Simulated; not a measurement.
# As2O3 (Arsenolite): lattice vibrations and screening, part 4 of 4

This session takes As2O3 (Arsenolite) and sets out to find the equilibrium cell, relax to small forces and stress and get the zone-centre modes.

DFT PBEsol, scalar-relativistic, plane waves, PAW.

### Step 6. Linear response at Γ

File input.yaml:

```yaml
crystal:
  lattice:
    - [0.0, 5.5304219581, 5.5304219581]
    - [5.5304219581, 0.0, 5.5304219581]
    - [5.5304219581, 5.5304219581, 0.0]
  atoms:
    - { symbol: As, position: [0.3961558831, 0.3961558831, 0.3961558831] }
    - { symbol: As, position: [0.4384676493, 0.8538441169, 0.8538441169] }
    - { symbol: As, position: [0.3961558831, 0.3961558831, 0.8115323507] }
    - { symbol: As, position: [0.8538441169, 0.4384676493, 0.8538441169] }
    - { symbol: As, position: [0.8115323507, 0.3961558831, 0.3961558831] }
    - { symbol: As, position: [0.8538441169, 0.8538441169, 0.8538441169] }
    - { symbol: As, position: [0.3961558831, 0.8115323507, 0.3961558831] }
    - { symbol: As, position: [0.8538441169, 0.8538441169, 0.4384676493] }
    - { symbol: O, position: [0.9266972392, 0.5733027608, 0.5733027608] }
    - { symbol: O, position: [0.3233027608, 0.6766972392, 0.3233027608] }
    - { symbol: O, position: [0.5733027608, 0.9266972392, 0.9266972392] }
    - { symbol: O, position: [0.6766972392, 0.3233027608, 0.6766972392] }
    - { symbol: O, position: [0.5733027608, 0.9266972392, 0.5733027608] }
    - { symbol: O, position: [0.3233027608, 0.3233027608, 0.6766972392] }
    - { symbol: O, position: [0.9266972392, 0.5733027608, 0.9266972392] }
    - { symbol: O, position: [0.6766972392, 0.6766972392, 0.3233027608] }
    - { symbol: O, position: [0.3233027608, 0.6766972392, 0.6766972392] }
    - { symbol: O, position: [0.5733027608, 0.5733027608, 0.9266972392] }
    - { symbol: O, position: [0.6766972392, 0.3233027608, 0.3233027608] }
    - { symbol: O, position: [0.9266972392, 0.9266972392, 0.5733027608] }
basis:
  ecutwfc: 420
kpoints:
  mp_grid: { grid: [4, 4, 4] }
hamiltonian:
  xc: pbesol
scf:
  occupations: { method: fixed }
output:
  eigenvalues: true
phonons:
  method: dfpt
  dielectric: true
  rigid_motions: translations
  eigenvectors: true
```

On the command line:

```
> dft run input.yaml --threads 8 --pin off --max-ram 22528MiB --backend cpu --events-out ev --progress --plain --runs-dir out
```

Standard output:

```text
Warning: RAYON_NUM_THREADS=8 ignored (pool sized by the plan → 8); use --threads N
Engine: dft, x86_64-unknown-linux-gnu
Pseudopotentials: kind: paw
Pseudopotential: As, paw, valence charge 15, recommended cutoff 420 eV (normal), As.paw
Pseudopotential: O, paw, valence charge 6, recommended cutoff 420 eV (normal), O.paw
Functional definition: PBEsol
  exchange = pbesol_x
  correlation = pbesol_c
Crystal: 20 atoms, lattice volume = 338.302 Å³
Basis set: ecut = 420 eV, 6615 PW (Γ), exchange–correlation on 120×120×120 points (8 copies of the dense FFT grid, shifted against one another)
Bands: 116, of which v1, the nominal top of the filled ones, is band 96 counted from 1 (95 counted from 0)
Symmetry: 48 space group operations
k-points: 36 of 64 (irreducible under 1 space group operation, time reversal used)
Non-local potential: As, projectors of the file, l = 0: 2, l = 1: 2, l = 2: 3, l = 3: 1
Non-local potential: O, projectors of the file, l = 0: 2, l = 1: 2, l = 2: 1
PAW form: soft (Blöchl's): semilocal exchange-correlation on the pseudo side does not see the compensation charge
PAW frozen core: As, regenerated for the run's functional, and the local potential with it (the file was generated under x = pbe(κ = 0.804, μ = 0.2195149727645171), c = pbe(β = 0.06672455060314922))
PAW frozen core: O, regenerated for the run's functional, and the local potential with it (the file was generated under x = pbe(κ = 0.804, μ = 0.2195149727645171), c = pbe(β = 0.06672455060314922))
PAW one-centre angular grid: As, 590 points (default); XC on 64 Gauss nodes
PAW one-centre angular grid: O, 110 points (default); XC on 64 Gauss nodes
Initial density: superposition of atomic densities (neutral atoms: chi_scale 0, normalization atom), corrected by the library's trained network
Initial wavefunctions: pseudopotential atomic-orbital guess
Functional: x = pbesol(κ = 0.804, μ = 0.12345679012345678), c = pbesol(β = 0.046)
SCF iter   1: F=—  HF=-45228.023581 eV  |F-HF|=—  |Δ(HF+E_count)|=         —  Δρ=1.13e-2  dr2=3.40e-1  ethr=1.77e-3  ⟨swp⟩=5.0  Hψ=13715  notcnv=0  defer=648
preconditioner: auto → Resta (q_TF=auto, 2.483 Å⁻¹)  ε∞=3.8  [insulator: Δε(μ)=4.008 eV  Ē_g=12.876 eV  n_scr=88 (ndim 8)  ℏωp=21.4 eV  f_vac=0.222  ε∞_Penn≈3.8]
SCF iter   2: F=—  HF=-45227.938136 eV  |F-HF|=—  |Δ(HF+E_count)|=   8.54e-2  Δρ=2.35e-3  dr2=1.10e-2  ethr=1.77e-4  ⟨swp⟩=2.0  Hψ=6623  notcnv=0  defer=648
SCF iter   3: F=—  HF=-45227.939460 eV  |F-HF|=—  |Δ(HF+E_count)|=   1.32e-3  Δρ=1.06e-3  dr2=3.11e-3  ethr=5.72e-6  ⟨swp⟩=2.0  Hψ=5340  notcnv=0  defer=648
SCF iter   4: F=—  HF=-45227.942758 eV  |F-HF|=—  |Δ(HF+E_count)|=   3.30e-3  Δρ=2.83e-4  dr2=5.43e-4  ethr=1.62e-6  ⟨swp⟩=2.0  Hψ=5152  notcnv=0  defer=648
SCF iter   5: F=—  HF=-45227.943574 eV  |F-HF|=—  |Δ(HF+E_count)|=   8.16e-4  Δρ=1.06e-4  dr2=9.53e-5  ethr=2.83e-7  ⟨swp⟩=2.0  Hψ=7190  notcnv=0  defer=617
SCF iter   6: F=—  HF=-45227.943843 eV  |F-HF|=—  |Δ(HF+E_count)|=   2.68e-4  Δρ=2.85e-5  dr2=4.30e-6  ethr=4.96e-8  ⟨swp⟩=2.0  Hψ=5313  notcnv=0  defer=614
SCF iter   7: F=—  HF=-45227.943773 eV  |F-HF|=—  |Δ(HF+E_count)|=   7.01e-5  Δρ=6.90e-6  dr2=2.60e-7  ethr=2.24e-9  ⟨swp⟩=2.5  Hψ=5264  notcnv=0  defer=514
SCF iter   8: F=—  HF=-45227.943774 eV  |F-HF|=—  |Δ(HF+E_count)|=   1.18e-6  Δρ=1.48e-6  dr2=1.00e-8  ethr=1.36e-10  ⟨swp⟩=2.5  Hψ=5264  notcnv=0  defer=531
SCF iter   9: F=—  HF=-45227.943774 eV  |F-HF|=—  |Δ(HF+E_count)|=   2.87e-8  Δρ=3.12e-7  dr2=4.77e-10  ethr=5.21e-12  ⟨swp⟩=2.0  Hψ=5679  notcnv=0  defer=545
SCF iter  10: F=-45227.943774 eV  HF=-45227.943774 eV  |F-HF|=5.09e-11  |Δ(HF+E_count)|=  8.44e-10  Δρ=6.02e-8  dr2=2.25e-11  ethr=1.00e-12  ⟨swp⟩=12.1  Hψ=24580  notcnv=0
SCF 1 converged in 10 iterations: F = -45227.943774 eV  dr2 = 2.25e-11
NSCF: frozen V_eff on 2 k-points
DFPT response loops at Γ: preconditioner auto → none (the input reference at scf.mixing.eps_inf says where Resta's filter doesn't serve); β = 0.50; Broyden in place of MSR1
SCF converged after 10 iterations
Free energy (F): -45227.943774 eV
Harris-Foulkes:  -45227.943774 eV  (|F-HF|=5.09e-11)
Internal energy: -45227.943774 eV  (E = F + TS)
E sigma→0 (E₀):  -45227.943774 eV
Fermi energy:    3.957266 eV
--- Per-component energies (eV) ---
  E_band       = -2756.221674
  E_kinetic    = 2909.857756
  E_local      = -26292.753450  (includes V_loc(G=0)·N_el)
  E_nonlocal   = -4747.511027
  E_hartree    = 12855.808813
  E_xc         = -1493.145639
  E_vxc        = -1741.445614  (∫ρ·V_xc dr)
  E_paw        = -16182.090468  (= ΣΔE_a)
  E_vpaw       = 1403.983562  (= ΣTr[D̂ρ^β])
  E_aug_tail   = 0.029350  (compensation charges beyond the density's cutoff)
  E_ewald      = -12286.293992
  E_core_change = 8.154884  (= ΣΔE_core)
  E_smearing   = -0.000000  (= −TS)
  E_closure    = -0.000000  (closes the sum)
  Σ components = -45227.943774   (vs F -45227.943774, Δ=0.00e0)
--- Band table (eV; the first three rows and the last of 36) ---
  k-point 0: bands = ["-30.9049", "-30.9049", "-30.9021", "-30.9021", "-30.8993", "-30.8993", "-30.8993", "-30.8987", "-30.8987", "-30.8987", "-30.8883", "-30.8883", "-30.8883", "-30.8868", "-30.8868", "-30.8868", "-30.7837", "-30.7837", "-30.7836", "-30.7836", "-30.7826", "-30.7826", "-30.7826", "-30.7823", "-30.7823", "-30.7823", "-30.7672", "-30.7672", "-30.7672", "-30.7671", "-30.7671", "-30.7671", "-30.7280", "-30.7267", "-30.7206", "-30.7206", "-30.7206", "-30.7202", "-30.7202", "-30.7202", "-15.6895", "-15.1945", "-14.0094", "-14.0094", "-14.0094", "-13.9806", "-13.9806", "-13.9806", "-13.2360", "-13.2360", "-12.9000", "-12.9000", "-5.9628", "-5.9628", "-5.9628", "-5.5145", "-5.5145", "-5.5145", "-2.1265", "-1.6013", "-1.6013", "-1.6013", "-1.5711", "-1.1122", "-1.1122", "-1.1122", "-0.4987", "0.4264", "0.4264", "0.4264", "0.4713", "0.4713", "0.4713", "0.8926", "1.8996", "1.8996", "1.8996", "2.4079", "2.4079", "2.4240", "2.4240", "2.5332", "2.5332", "2.5332", "2.8239", "2.8239", "2.8239", "3.6514", "3.6514", "3.6514", "3.7442", "3.7442", "3.7442", "3.8356", "3.8356", "3.8356", "8.0391", "8.0391", "8.3100", "8.3100", "8.3100", "9.3721", "9.3721", "10.0124", "10.1439", "10.4404", "10.4404", "10.4404", "11.7425", "11.8016", "11.8016", "11.8016", "12.2029", "12.2029", "12.2029", "12.2317"]
[... 3 lines left out ...]
--- Phonons (Γ-DFPT): 3 representative perturbations + reference, on 36 of 64 k-points (Σ response iterations 13) ---
  k mesh reduced under 1 symmetry operation, with k and −k counted as one. Each operation leaves every solved perturbation unchanged. A smaller set is not considered because the run solves the response to a homogeneous field
  ASR residual: 2.166e-5 → 0.000e0 eV/Å²; symmetrization residual: 9.543e-6 eV/Å²
  ASR residual per site (eV/Å²): 1.60e-5 1.60e-5 1.60e-5 1.60e-5 1.60e-5 1.60e-5 1.60e-5 1.60e-5 2.17e-5 2.17e-5 2.17e-5 2.17e-5 2.17e-5 2.17e-5 2.17e-5 2.17e-5 2.17e-5 2.17e-5 2.17e-5 2.17e-5
  Γ frequencies (cm⁻¹): 0.00 0.00 0.00 67.63 67.63 67.63 77.52 77.52 77.52 80.22 80.22 80.22 170.09 170.09 177.19 177.19 190.63 190.63 190.63 237.60 237.60 237.60 249.88 249.88 249.88 263.62 263.62 263.62 311.74 311.74 311.74 352.87 377.03 385.80 385.80 385.80 421.19 421.19 449.40 449.40 449.40 455.12 455.12 455.12 457.42 457.42 520.85 527.31 531.85 531.85 531.85 546.42 546.42 546.42 739.94 739.94 739.94 756.46 756.46 756.46
  ε∞ (high-frequency dielectric tensor):
        3.306923    -0.000000    -0.000000
        0.000000     3.306923     0.000000
        0.000000     0.000000     3.306923
  ε⁰ (static dielectric tensor: ions relaxed, cell fixed):
        5.030705     0.000000     0.000000
        0.000000     5.030705     0.000000
        0.000000     0.000000     5.030705
  ε⁰ − ε∞ (ionic part):
        1.723782     0.000000     0.000000
        0.000000     1.723782     0.000000
        0.000000     0.000000     1.723782
  softest optical mode at Γ: 67.63 cm⁻¹; the repairs (sum rule, projections) moved no ω² at Γ by more than (3.18 cm⁻¹)²
  Born effective charges Z* (e; rows j = field, columns β = displacement):
    site 0:
         2.34034   -0.40912   -0.40912
        -0.40912    2.34034   -0.40912
        -0.40912   -0.40912    2.34034
    site 1:
         2.34034    0.40912    0.40912
         0.40912    2.34034   -0.40912
         0.40912   -0.40912    2.34034
    site 2:
         2.34034   -0.40912    0.40912
        -0.40912    2.34034    0.40912
         0.40912    0.40912    2.34034
    site 3:
         2.34034    0.40912   -0.40912
         0.40912    2.34034    0.40912
        -0.40912    0.40912    2.34034
    site 4:
         2.34034    0.40912    0.40912
         0.40912    2.34034   -0.40912
         0.40912   -0.40912    2.34034
    site 5:
         2.34034   -0.40912   -0.40912
        -0.40912    2.34034   -0.40912
        -0.40912   -0.40912    2.34034
    site 6:
         2.34034    0.40912   -0.40912
         0.40912    2.34034    0.40912
        -0.40912    0.40912    2.34034
    site 7:
         2.34034   -0.40912    0.40912
        -0.40912    2.34034    0.40912
         0.40912    0.40912    2.34034
    site 8:
        -1.18751    0.00000    0.00000
        -0.00000   -1.74659    0.65617
         0.00000    0.65617   -1.74659
    site 9:
        -1.74659    0.00000   -0.65617
        -0.00000   -1.18751   -0.00000
        -0.65617   -0.00000   -1.74659
    site 10:
        -1.18751    0.00000    0.00000
        -0.00000   -1.74659   -0.65617
         0.00000   -0.65617   -1.74659
    site 11:
        -1.74659    0.00000    0.65617
        -0.00000   -1.18751   -0.00000
         0.65617   -0.00000   -1.74659
    site 12:
        -1.74659    0.00000    0.65617
        -0.00000   -1.18751   -0.00000
         0.65617   -0.00000   -1.74659
    site 13:
        -1.74659   -0.65617    0.00000
        -0.65617   -1.74659   -0.00000
         0.00000   -0.00000   -1.18751
    site 14:
        -1.74659    0.00000   -0.65617
        -0.00000   -1.18751   -0.00000
        -0.65617   -0.00000   -1.74659
    site 15:
        -1.74659    0.65617    0.00000
         0.65617   -1.74659   -0.00000
         0.00000   -0.00000   -1.18751
    site 16:
        -1.18751    0.00000    0.00000
        -0.00000   -1.74659    0.65617
         0.00000    0.65617   -1.74659
    site 17:
        -1.74659    0.65617    0.00000
         0.65617   -1.74659   -0.00000
         0.00000   -0.00000   -1.18751
    site 18:
        -1.18751    0.00000    0.00000
        -0.00000   -1.74659   -0.65617
         0.00000   -0.65617   -1.74659
    site 19:
        -1.74659   -0.65617    0.00000
        -0.65617   -1.74659   -0.00000
         0.00000   -0.00000   -1.18751
  Z* charge neutrality: 4.516e-5 e pre-enforcement
  k-mesh period / interband length: 31.3 Å / 1.30 Å = 24.16 at k = (0.0000, 0.0000, 0.0000), direct gap 4.203 eV — 14 or more, which is no proof of convergence
  optical modes at Γ without the LO–TO term, one row a degenerate level:
      ω (cm⁻¹)  modes    IR ((D/Å)²/amu)
         67.63      3             0.0000
         77.52      3             0.0000
         80.22      3             0.0000
        170.09      2             0.0000
        177.19      2             0.0000
        190.63      3             0.0000
        237.60      3             6.4652
        249.88      3             0.0000
        263.62      3             0.0000
        311.74      3            39.5915
        352.87      1             0.0000
        377.03      1             0.0000
        385.80      3             0.0000
        421.19      2             0.0000
        449.40      3             0.0000
        455.12      3            16.4214
        457.42      2             0.0000
        520.85      1             0.0000
        527.31      1             0.0000
        531.85      3             0.0000
        546.42      3             0.0000
        739.94      3             0.0000
        756.46      3           125.3519
  optical modes at Γ + LO–TO along q̂ = [1.0000, 0.0000, 0.0000]:
      ω (cm⁻¹)  modes    IR ((D/Å)²/amu)
         67.63      3             0.0000
         77.52      3             0.0000
         80.22      3             0.0000
        170.09      2             0.0000
        177.19      2             0.0000
        190.63      3             0.0000
        237.60      2             4.3101
        242.16      1             0.5985
        249.88      3             0.0000
        263.62      3             0.0000
        311.74      2            26.3943
        343.10      1             8.4032
        352.87      1             0.0000
        377.03      1             0.0000
        385.80      3             0.0000
        421.19      2             0.0000
        449.40      3             0.0000
        455.12      2            10.9476
        457.42      2             0.0000
        466.55      1             5.4348
        520.85      1             0.0000
        527.31      1             0.0000
        531.85      3             0.0000
        546.42      3             0.0000
        739.94      3             0.0000
        756.46      2            83.5679
        811.38      1            48.1735
  optical modes at Γ + LO–TO along q̂ = [0.0000, 1.0000, 0.0000]:
      ω (cm⁻¹)  modes    IR ((D/Å)²/amu)
         67.63      3             0.0000
         77.52      3             0.0000
         80.22      3             0.0000
        170.09      2             0.0000
        177.19      2             0.0000
        190.63      3             0.0000
        237.60      2             4.3101
        242.16      1             0.5985
        249.88      3             0.0000
        263.62      3             0.0000
        311.74      2            26.3943
        343.10      1             8.4032
        352.87      1             0.0000
        377.03      1             0.0000
        385.80      3             0.0000
        421.19      2             0.0000
        449.40      3             0.0000
        455.12      2            10.9476
        457.42      2             0.0000
        466.55      1             5.4348
        520.85      1             0.0000
        527.31      1             0.0000
        531.85      3             0.0000
        546.42      3             0.0000
        739.94      3             0.0000
        756.46      2            83.5679
        811.38      1            48.1735
  optical modes at Γ + LO–TO along q̂ = [0.0000, 0.0000, 1.0000]:
      ω (cm⁻¹)  modes    IR ((D/Å)²/amu)
         67.63      3             0.0000
         77.52      3             0.0000
         80.22      3             0.0000
        170.09      2             0.0000
        177.19      2             0.0000
        190.63      3             0.0000
        237.60      2             4.3101
        242.16      1             0.5985
        249.88      3             0.0000
        263.62      3             0.0000
        311.74      2            26.3943
        343.10      1             8.4032
        352.87      1             0.0000
        377.03      1             0.0000
        385.80      3             0.0000
        421.19      2             0.0000
        449.40      3             0.0000
        455.12      2            10.9476
        457.42      2             0.0000
        466.55      1             5.4348
        520.85      1             0.0000
        527.31      1             0.0000
        531.85      3             0.0000
        546.42      3             0.0000
        739.94      3             0.0000
        756.46      2            83.5679
        811.38      1            48.1735
```

Wall time 7.1 min (8 threads of Intel Xeon at 2.50GHz (Skylake/Cascade Lake), shared host); peak memory 6.7 GiB.

Optical levels at the zone centre, without the three acoustic modes and without the macroscopic field of LO modes (i: imaginary):

```
cm⁻¹    THz  modes  IR intensity ((D/Å)²/amu)
  68   2.03      3                       0.00
  78   2.32      3                       0.00
  80   2.40      3                       0.00
 170   5.10      2                       0.00
 177   5.31      2                       0.00
 191   5.71      3                       0.00
 238   7.12      3                       6.47
 250   7.49      3                       0.00
 264   7.90      3                       0.00
 312   9.35      3                      39.59
 353  10.58      1                       0.00
 377  11.30      1                       0.00
 386  11.57      3                       0.00
 421  12.63      2                       0.00
 449  13.47      3                       0.00
 455  13.64      3                      16.42
 457  13.71      2                       0.00
 521  15.61      1                       0.00
 527  15.81      1                       0.00
 532  15.94      3                       0.00
 546  16.38      3                       0.00
 740  22.18      3                       0.00
 756  22.68      3                     125.35
```

Displacements in the lowest optical mode (68 cm⁻¹), eigenvector over the root of the mass, scaled so that the longest move is 1. It is one member of a degenerate level, so its direction within the level is arbitrary.

```
atom      x      y      z
 As1   0.02  -0.16   0.15
 As2  -0.02   0.70  -0.72
 As3   0.55  -0.70  -0.15
 As4  -0.55   0.16   0.72
 As5  -0.02   0.70  -0.72
 As6   0.02  -0.16   0.15
 As7  -0.55   0.16   0.72
 As8   0.55  -0.70  -0.15
  O9   0.00  -0.40   0.42
 O10  -0.28   0.00   0.53
 O11   0.00   0.31  -0.33
 O12   0.43   0.00  -0.62
 O13   0.43   0.00  -0.62
 O14   0.31  -0.52   0.00
 O15  -0.28   0.00   0.53
 O16  -0.45   0.62   0.00
 O17   0.00  -0.40   0.42
 O18  -0.45   0.62   0.00
 O19   0.00   0.31  -0.33
 O20   0.31  -0.52   0.00
```

Displacements in the highest mode (756 cm⁻¹), eigenvector over the root of the mass, scaled so that the longest move is 1. It is one member of a degenerate level, so its direction within the level is arbitrary.

```
atom      x      y      z
 As1   0.00   0.07  -0.05
 As2  -0.01   0.07  -0.04
 As3   0.03   0.10  -0.08
 As4  -0.04   0.10  -0.09
 As5  -0.01   0.07  -0.04
 As6   0.00   0.07  -0.05
 As7  -0.04   0.10  -0.09
 As8   0.03   0.10  -0.08
  O9   0.00  -0.70   0.71
 O10   0.34  -0.03   0.31
 O11   0.00  -0.06  -0.13
 O12  -0.30  -0.03   0.27
 O13  -0.30  -0.03   0.27
 O14  -0.40  -0.36   0.02
 O15   0.34  -0.03   0.31
 O16   0.44  -0.41   0.02
 O17   0.00  -0.70   0.71
 O18   0.44  -0.41   0.02
 O19   0.00  -0.06  -0.13
 O20  -0.40  -0.36   0.02
```

Born effective charges (e), diagonal parts, one row a distinct site:

```
atom   Z*xx   Z*yy   Z*zz   mean
 As1   2.34   2.34   2.34   2.34
  O9  -1.19  -1.75  -1.75  -1.56
```

Each polar mode adds Δε = (4.92064×10⁷/V)·S/ν² along x (S its oscillator strength in e²/amu, ν in cm⁻¹, V = 338.30 Å³):

```
ν (cm⁻¹)    S_xx    Δε
   237.6  0.0934  0.24
   311.7  0.5720  0.86
   455.1  0.2373  0.17
   756.5  1.8111  0.46
```

The sum is 1.72; with ε∞,xx = 3.31 that makes 5.03, and the run's static tensor has 5.03.

For a wave vector along x the longitudinal modes lie at 242, 343, 467, 811 cm⁻¹. The Lyddane–Sachs–Teller product Π(ν_LO/ν_TO)² = 1.52 matches ε0/ε∞ = 1.52.

### Step 7. What came out

This closing draws on all 4 parts. Changes of volume or cell count from the first structure of part 1.

| quantity | value |
| --- | --- |
| relaxed cell (conventional) | a = 11.061 Å, b = 11.061 Å, c = 11.061 Å, α = 90.00°, β = 90.00°, γ = 90.00° |
| space group (0.01 Å) | Fd-3m (No. 227) |
| volume | 16.92 Å³/atom |
| formation energy (elements from runs with the same settings, not shown) | -1.22 eV/atom |
| optical modes at Γ (without the LO field) | 68 to 756 cm⁻¹ |
| ε∞, principal values | 3.31 |
| ε0 with the ions free | 5.0 |
| mean Born charges | As +2.34, O -1.56 e |
| LO modes for q along x | 242, 343, 467, 811 cm⁻¹ |

What this shows: The volume hardly moved (-0.3 %). No zone-centre mode is imaginary. That tests stability at Γ alone. The ions give 34 % of the static dielectric constant.
